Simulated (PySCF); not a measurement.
**B2PLYP/def2-SVP run of CH6GaN (SMILES [CH3][GaH][NH2])**

Aim: the vertical ionisation energy of CH6GaN at B2PLYP/def2-SVP, from 2 runs. Input form: a Python script.

The calculation is run with PySCF 2.14.0.

## Step 1: The structure to begin with

CH6GaN: 9 atoms, total charge 0, spin state singlet. SMILES: `[CH3][GaH][NH2]`. The coordinates come from a PBE0-D4/def2-TZVP relaxation.

Bond lengths: C1–Ga2 1.962 Å, Ga2–N3 1.819 Å, C1–H4 1.093 Å, C1–H5 1.093 Å, C1–H6 1.091 Å, Ga2–H7 1.566 Å, N3–H8 1.006 Å, N3–H9 1.006 Å. Some angles: C1–Ga2–N3 118.1°, C1–Ga2–H7 126.4°, N3–Ga2–H7 115.5°, Ga2–C1–H4 110.4°, Ga2–C1–H5 110.5°, Ga2–C1–H6 111.7°, Ga2–N3–H8 124.0°, Ga2–N3–H9 124.3°, H4–C1–H5 107.2°, H4–C1–H6 108.5°.

## Step 2: The energy at B2PLYP/def2-SVP

Input file calc.py:

```python
from pyscf import gto, dft, mp

mol = gto.M(
    atom=[
    ('C', (-0.279100, 0.944700, -1.124800)),
    ('Ga', (0.513400, -0.531900, -0.104400)),
    ('N', (-0.068200, -0.807600, 1.596800)),
    ('H', (-0.756000, 0.568300, -2.033100)),
    ('H', (0.493400, 1.652200, -1.435600)),
    ('H', (-1.026300, 1.483500, -0.540100)),
    ('H', (1.617900, -1.521300, -0.608700)),
    ('H', (0.276500, -1.536600, 2.197700)),
    ('H', (-0.771600, -0.251300, 2.052200)),
],
    verbose=3,
    basis='def2-svp',
    spin=0,
    max_memory=1860,
)

calc0 = dft.RKS(mol)
calc0.xc = '0.53*HF + 0.47*B88, 0.73*LYP'
calc0.conv_tol = 1e-10
calc0.grids.level = 8
calc0.kernel()
if not calc0.converged:
    calc0 = calc0.newton().run(calc0.mo_coeff, calc0.mo_occ)

pt = mp.MP2(calc0, frozen=11).run()
energy = calc0.e_tot + 0.27 * pt.e_corr
print('PT2 part  %.8f' % (0.27 * pt.e_corr))
print('E(%s) = %.9f' % ('B2PLYP', energy))
```

On the command line:

```bash
$ OMP_NUM_THREADS=1 python calc.py
```

Output:

```text
converged SCF energy = -2020.35786200032
E(RMP2) = -2021.02170793958  E_corr = -0.66384593925245
E(SCS-RMP2) = -2021.00189000025  E_corr = -0.644027999926504
PT2 part  -0.17923840
E(B2PLYP) = -2020.537100404
```

It took 35 s on 1 thread of Intel Xeon Platinum 8488C (Sapphire Rapids), shared host; peak memory 0.48 GiB.

## Step 3: The doublet cation

Input file job.py:

```python
from pyscf import gto, dft, mp

system = gto.M(
    atom='''
C     -0.279100     0.944700    -1.124800
Ga     0.513400    -0.531900    -0.104400
N     -0.068200    -0.807600     1.596800
H     -0.756000     0.568300    -2.033100
H      0.493400     1.652200    -1.435600
H     -1.026300     1.483500    -0.540100
H      1.617900    -1.521300    -0.608700
H      0.276500    -1.536600     2.197700
H     -0.771600    -0.251300     2.052200
''',
    max_memory=1860,
    verbose=4,
    spin=1,
    basis='def2-svp',
    charge=1,
)

mf = dft.UKS(system, xc='0.53*HF + 0.47*B88, 0.73*LYP')
mf.grids.level = 8
mf.conv_tol = 1e-10
mf.kernel()
if not mf.converged:
    mf = mf.newton().run(mf.mo_coeff, mf.mo_occ)

pt = mp.MP2(mf, frozen=11).run()
e_tot = mf.e_tot + 0.27 * pt.e_corr
print('PT2 part  %.8f' % (0.27 * pt.e_corr))
print('Final energy', e_tot)
```

On the command line:

```bash
$ OMP_NUM_THREADS=1 python job.py
```

Output:

```text
PySCF version 2.14.0

[INPUT] num. atoms = 9
[INPUT] num. electrons = 49
[INPUT] charge = 1
[INPUT] spin (= nelec alpha-beta = 2S) = 1
[INPUT] symmetry False subgroup None
[INPUT] Mole.unit = angstrom
[INPUT] Symbol           X                Y                Z      unit          X                Y                Z       unit  Magmom
[INPUT]  1 C     -0.279100000000   0.944700000000  -1.124800000000 AA   -0.527422561366   1.785224269877  -2.125563944911 Bohr   0.0
[INPUT]  2 Ga     0.513400000000  -0.531900000000  -0.104400000000 AA    0.970185392352  -1.005145325656  -0.197287407405 Bohr   0.0
[INPUT]  3 N     -0.068200000000  -0.807600000000   1.596800000000 AA   -0.128879321695  -1.526142818199   3.017514675705 Bohr   0.0
[INPUT]  4 H     -0.756000000000   0.568300000000  -2.033100000000 AA   -1.428632950171   1.073931356590  -3.842002183853 Bohr   0.0
[INPUT]  5 H      0.493400000000   1.652200000000  -1.435600000000 AA    0.932390869860   3.122205503006  -2.712890824426 Bohr   0.0
[INPUT]  6 H     -1.026300000000   1.483500000000  -0.540100000000 AA   -1.939425921641   2.803408705792  -1.020641079878 Bohr   0.0
[INPUT]  7 H      1.617900000000  -1.521300000000  -0.608700000000 AA    3.057387896934  -2.874840353301  -1.150276292023 Bohr   0.0
[INPUT]  8 H      0.276500000000  -1.536600000000   2.197700000000 AA    0.522509273442  -2.903753163007   4.153051103957 Bohr   0.0
[INPUT]  9 H     -0.771600000000  -0.251300000000   2.052200000000 AA   -1.458112677714  -0.474888175103   3.878095952832 Bohr   0.0

nuclear repulsion = 188.630644617127
number of shells = 42
number of NR pGTOs = 164
number of NR cGTOs = 90
basis = def2-svp
ecp = {}

******** <class 'pyscf.dft.uks.UKS'> ********
method = UKS
initial guess = minao
damping factor = 0
level_shift factor = 0
DIIS = <class 'pyscf.scf.diis.CDIIS'>
diis_start_cycle = 1
diis_space = 8
diis_damp = 0
SCF conv_tol = 1e-10
SCF conv_tol_grad = None
SCF max_cycles = 50
direct_scf = True
direct_scf_tol = 1e-13
number electrons alpha = 25  beta = 24
XC library pyscf.dft.libxc version 7.0.0
    S. Lehtola, C. Steigemann, M. J.T. Oliveira, and M. A.L. Marques.,  SoftwareX 7, 1–5 (2018)
XC functionals = 0.53*HF + 0.47*B88, 0.73*LYP
    A. D. Becke.,  Phys. Rev. A 38, 3098 (1988)
    C. Lee, W. Yang, and R. G. Parr.,  Phys. Rev. B 37, 785 (1988)
    B. Miehlich, A. Savin, H. Stoll, and H. Preuss.,  Chem. Phys. Lett. 157, 200 (1989)
radial grids:
    Treutler-Ahlrichs [JCP 102, 346 (1995); DOI:10.1063/1.469408] (M4) radial grids

becke partition: Becke, JCP 88, 2547 (1988); DOI:10.1063/1.454033
pruning grids: <function nwchem_prune>
grids dens level: 8
symmetrized grids: False
atomic radii adjust function: <function treutler_atomic_radii_adjust>
small_rho_cutoff = 0
Set gradient conv threshold to 1e-05
tot grids = 700832
init E= -2019.79889170336
[... the frontier-level lines of each cycle are left out ...]


cycle= 1 E= -2019.96744340891  delta_E= -0.169  |g|= 0.343  |ddm|= 1.99
cycle= 2 E= -2019.99692644924  delta_E= -0.0295  |g|= 0.314  |ddm|= 0.604
cycle= 3 E= -2020.03144908285  delta_E= -0.0345  |g|= 0.0264  |ddm|= 0.248
cycle= 4 E= -2020.03186639337  delta_E= -0.000417  |g|= 0.0138  |ddm|= 0.0358
cycle= 5 E= -2020.03196375449  delta_E= -9.74e-05  |g|= 0.00418  |ddm|= 0.0118
cycle= 6 E= -2020.03198077562  delta_E= -1.7e-05  |g|= 0.00142  |ddm|= 0.0062
cycle= 7 E= -2020.03198299262  delta_E= -2.22e-06  |g|= 0.000671  |ddm|= 0.00243
cycle= 8 E= -2020.03198335303  delta_E= -3.6e-07  |g|= 0.000207  |ddm|= 0.000939
cycle= 9 E= -2020.03198339257  delta_E= -3.95e-08  |g|= 4.34e-05  |ddm|= 0.0003
cycle= 10 E= -2020.03198339504  delta_E= -2.47e-09  |g|= 1.06e-05  |ddm|= 8.56e-05
cycle= 11 E= -2020.0319833952  delta_E= -1.62e-10  |g|= 2.56e-06  |ddm|= 2.19e-05
cycle= 12 E= -2020.03198339521  delta_E= -1.09e-11  |g|= 1.01e-06  |ddm|= 6.34e-06
Extra cycle  E= -2020.03198339521  delta_E=    0  |g|= 6.77e-07  |ddm|= 2.09e-06
converged SCF energy = -2020.03198339521  <S^2> = 0.75460668  2S+1 = 2.0046014

******** <class 'pyscf.mp.ump2.UMP2'> ********
nocc = (np.int64(14), np.int64(13)), nmo = (79, 79)
frozen orbitals 11
E(UMP2) = -2020.63011723868  E_corr = -0.598133843467589
E(SCS-UMP2) = -2020.61471670921  E_corr = -0.582733313998161
E_corr(same-spin) = -0.155800728649553
E_corr(oppo-spin) = -0.442333114818036
PT2 part  -0.16149614
Final energy -2020.1934795329462
```

Run time: 63 s. Hardware: 1 thread of Intel Xeon Platinum 8488C (Sapphire Rapids), shared host; peak memory 0.5 GiB.

## Step 4: What came out

Level: B2PLYP/def2-SVP, 11 core orbitals frozen.

| quantity | value |
| --- | --- |
| singlet CH6GaN: total energy | -2020.53710 Eh |
| singlet CH6GaN: dipole moment (SCF part) | 0.90 D |
| singlet CH6GaN: HOMO energy (SCF part's orbitals) | -8.25 eV |
| singlet CH6GaN: LUMO energy (SCF part's orbitals) | 0.92 eV |
| singlet CH6GaN: HOMO–LUMO gap (SCF part's orbitals) | 9.17 eV |
| doublet cation: total energy | -2020.19348 Eh |
| doublet cation: HOMO energy (SCF part's orbitals) (highest over α and β) | -14.19 eV |
| doublet cation: LUMO energy (SCF part's orbitals) (lowest over α and β) | -9.72 eV |
| doublet cation: ⟨S²⟩ | 0.755 |
| vertical ionisation energy (to the doublet cation) | 9.350 eV |

**Reading.** Removing an electron at fixed nuclei costs 9.35 eV (216 kcal/mol). The negative HOMO energy of the first species, 8.25 eV, lies 1.10 eV below that difference. Mulliken charges (singlet CH6GaN) run from -0.45 on N3 to +0.52 on Ga2.
